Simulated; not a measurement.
# GaN: a line through an energy map, part 2 of 2

One line of a two-coordinate grid on GaN (P6_3mc, No. 186; 8 atoms in the cell): amplitude of mode 13 (538 cm⁻¹) is varied, at amplitude of mode 11 (318 cm⁻¹) = −0.057 Å.

DFT LDA, scalar-relativistic, plane waves, PAW. The steps go on from the part before.

### Step 10. Point (−0.057 Å, 0.068 Å)

The COD entry's cell or inner coordinates are ideal or old and differ from later refinements, so a difference from it is no clean test against experiment.

input.yaml reads:

```yaml
crystal:
  lattice:
    - [-3.1515767111, 0.0, 0.0]
    - [0.0, 0.0, -5.1382481593]
    - [0.0, -5.4586909876, 0.0]
  atoms:
    - { symbol: Ga, position: [0.5, 0.0072394854, 0.1764497722] }
    - { symbol: Ga, position: [0.0, -0.0005040227, 0.6568789224] }
    - { symbol: Ga, position: [0.0, 0.4994959773, 0.3431210776] }
    - { symbol: Ga, position: [0.5, 0.5072394854, 0.8235502278] }
    - { symbol: "N", position: [0.5, 0.6092290661, 0.1680681158] }
    - { symbol: "N", position: [0.0, 0.6128224329, 0.6652366896] }
    - { symbol: "N", position: [0.0, 0.1128224329, 0.3347633104] }
    - { symbol: "N", position: [0.5, 0.1092290661, 0.8319318842] }
basis:
  ecutwfc: 520.0
kpoints:
  mp_grid: { grid: [8, 6, 6] }
hamiltonian:
  xc: lda
  pseudopotentials: { kind: paw, paw: { folder: soft_1 } }
scf:
  occupations: { method: gaussian, width: 0.05 }
output:
  forces: true
  stress: true
  eigenvalues: true
```

On the command line:

```console
$ dft run input.yaml --threads 4 --pin off --max-ram 8192MiB --backend cpu --events-out ev --progress --plain --runs-dir out
```

What it wrote, shortened:

```text
Warning: <dir> the record states the generating functional pbe (its physics header spells it `PBE`), which answers neither for hamiltonian.xc's functional nor for the lda family's — results may be inconsistent (PPs are generated against a specific XC)
[...]
Warning: RAYON_NUM_THREADS=4 ignored (pool sized by the plan → 4); use --threads N
[...]
Pseudopotentials: kind: paw
Pseudopotential: Ga, paw, valence charge 13, recommended cutoff 420 eV (normal), <dir>
Pseudopotential: N, paw, valence charge 5, recommended cutoff 420 eV (normal), <dir>
Functional definition: SPW92
[...]
Crystal: 8 atoms, lattice volume = 88.396 Å³
Basis set: ecut = 520 eV, 2353 PW (Γ)
Bands: 44, of which v1, the nominal top of the filled ones, is band 36 counted from 1 (35 counted from 0)
Symmetry: 4 space group operations
Space group: Pmc21 (ITA 26), of the structure as read, at distance tolerance 4.5e-5 Å
k-points: 80 of 288 (time reversal used)
[...]
SCF iter   1: F=—  HF=-16330.757988 eV  |F-HF|=—  |Δ(HF+E_count)|=         —  Δρ=1.08e-1  dr2=9.13e0  ethr=3.10e-3  ⟨swp⟩=5.3  Hψ=11829  notcnv=0  defer=2
[...]
SCF iter   9: F=-16328.092304 eV  HF=-16328.092304 eV  |F-HF|=3.54e-9  |Δ(HF+E_count)|=   1.67e-6  Δρ=8.42e-6  dr2=5.64e-8  ethr=1.39e-10  ⟨swp⟩=9.1  Hψ=18087  notcnv=0
[...]
SCF converged after 9 iterations
Free energy (F): -16328.092304 eV
[...]
E sigma→0 (E₀):  -16328.092304 eV
Fermi energy:    10.949382 eV
[...]
--- Forces (eV/Å), atoms counted from 1 ---
  atom   1  Ga     0.00000000     1.46546490     1.21535075
  atom   2  Ga     0.00000000    -1.59586796     0.46005043
  atom   3  Ga     0.00000000     1.59586796     0.46005043
  atom   4  Ga     0.00000000    -1.46546490     1.21535075
  atom   5  N      0.00000000     0.01455092    -0.74687499
  atom   6  N     -0.00000000    -0.18079600    -0.92848584
  atom   7  N      0.00000000     0.18079600    -0.92848584
  atom   8  N      0.00000000    -0.01455092    -0.74687499
[...]
--- Stress (GPa, compression-positive) ---
        4.002092       0.000000       0.000000
        0.000000       4.178308       0.000000
        0.000000       0.000000      -4.171189
  P = ⅓ Tr σ = 1.3364 GPa (13.364 kbar)
--- Band table (eV; the first three rows and the last of 80) ---
[...]
```

Wall time 22 s (4 threads of Arm Neoverse N1, shared host); peak memory 0.57 GiB.

That is 0.322 eV from the zero.

### Step 11. The run at (−0.057 Å, 0.091 Å)

input.yaml reads:

```yaml
crystal:
  lattice:
    - [-3.1515767111, 0.0, 0.0]
    - [0.0, 0.0, -5.1382481593]
    - [0.0, -5.4586909876, 0.0]
  atoms:
    - { symbol: Ga, position: [0.5, 0.0081309181, 0.1764489968] }
    - { symbol: Ga, position: [0.0, 0.00038741, 0.656878147] }
    - { symbol: Ga, position: [0.0, 0.50038741, 0.343121853] }
    - { symbol: Ga, position: [0.5, 0.5081309181, 0.8235510032] }
    - { symbol: "N", position: [0.5, 0.604791759, 0.1680633472] }
    - { symbol: "N", position: [0.0, 0.6083851257, 0.6652319209] }
    - { symbol: "N", position: [0.0, 0.1083851257, 0.3347680791] }
    - { symbol: "N", position: [0.5, 0.104791759, 0.8319366528] }
basis:
  ecutwfc: 520.0
kpoints:
  mp_grid: { grid: [8, 6, 6] }
hamiltonian:
  xc: lda
  pseudopotentials: { kind: paw, paw: { folder: soft_1 } }
scf:
  occupations: { method: gaussian, width: 0.05 }
output:
  forces: true
  stress: true
  eigenvalues: true
```

On the command line:

```console
$ dft run input.yaml --threads 4 --pin off --max-ram 8192MiB --backend cpu --events-out ev --progress --plain --runs-dir out
```

What it wrote, shortened:

```text
[...]
SCF converged after 9 iterations
Free energy (F): -16327.989919 eV
[...]
E sigma→0 (E₀):  -16327.989919 eV
Fermi energy:    10.974484 eV
[...]
--- Forces (eV/Å), atoms counted from 1 ---
  atom   1  Ga     0.00000000     1.50589378     1.36645354
  atom   2  Ga     0.00000000    -1.64997111     0.68429208
  atom   3  Ga     0.00000000     1.64997111     0.68429208
  atom   4  Ga    -0.00000000    -1.50589378     1.36645354
  atom   5  N      0.00000000     0.03031545    -0.90168968
  atom   6  N      0.00000000    -0.20742499    -1.14901238
  atom   7  N      0.00000000     0.20742499    -1.14901238
  atom   8  N      0.00000000    -0.03031545    -0.90168968
[...]
--- Stress (GPa, compression-positive) ---
        5.160048       0.000000       0.000000
        0.000000       5.387440       0.000000
        0.000000       0.000000      -5.058204
  P = ⅓ Tr σ = 1.8298 GPa (18.298 kbar)
--- Band table (eV; the first three rows and the last of 80) ---
[...]
```

Run time: 22 s. Hardware: 4 threads of Arm Neoverse N1, shared host; peak memory 0.57 GiB.

Energy on the map's scale: 0.424 eV.

### Step 12. Results

This closing draws on all 2 parts.

| amplitude of mode 13 (538 cm⁻¹), largest displacement (Å) | step | energy (eV) | slope (eV per Å) | pressure (GPa) | band gap on the k-mesh (eV) | largest force on an atom (eV/Å) |
| --- | --- | --- | --- | --- | --- | --- |
| −0.091 | 3 | 0.524 | −8.7 | 1.89 | 1.949 | 2.84 |
| −0.068 | 4 | 0.357 | −6.0 | 1.21 | 1.979 | 2.32 |
| −0.045 | 5 | 0.247 | −3.7 | 0.78 | 2.010 | 1.92 |
| −0.023 | 6 | 0.187 | −1.7 | 0.56 | 2.042 | 1.65 |
| 0.000 | 7 | 0.170 | 0.1 | 0.54 | 2.076 | 1.51 |
| 0.023 | 8 | 0.190 | 1.6 | 0.67 | 2.110 | 1.60 |
| 0.045 | 9 | 0.242 | 2.9 | 0.94 | 2.066 | 1.76 |
| 0.068 | 10 | 0.322 | 4.0 | 1.34 | 2.029 | 1.90 |
| 0.091 | 11 | 0.424 | 4.9 | 1.83 | 2.000 | 2.03 |

Energies count from the relaxed high-symmetry cell. Slopes come from the forces (and the stress, where the cell changes), not from differences of energies.

In words: The lowest point of the line is at 0.000 Å, 0.170 eV from the zero. Energies and slopes round the minimum, fitted together, put the minimum at −0.0015 Å, with a curvature of about 73 eV per Å². The highest point computed, at −0.091 Å, lies 0.355 eV above the lowest. This is one cut through a surface in two coordinates; the map's lowest point lies off it. A rigid map gives upper bounds: relaxing the other coordinates can only lower a point.

These are semilocal Kohn-Sham gaps, which aren't the measured quantity. Such gaps usually fall short of the measured ones.
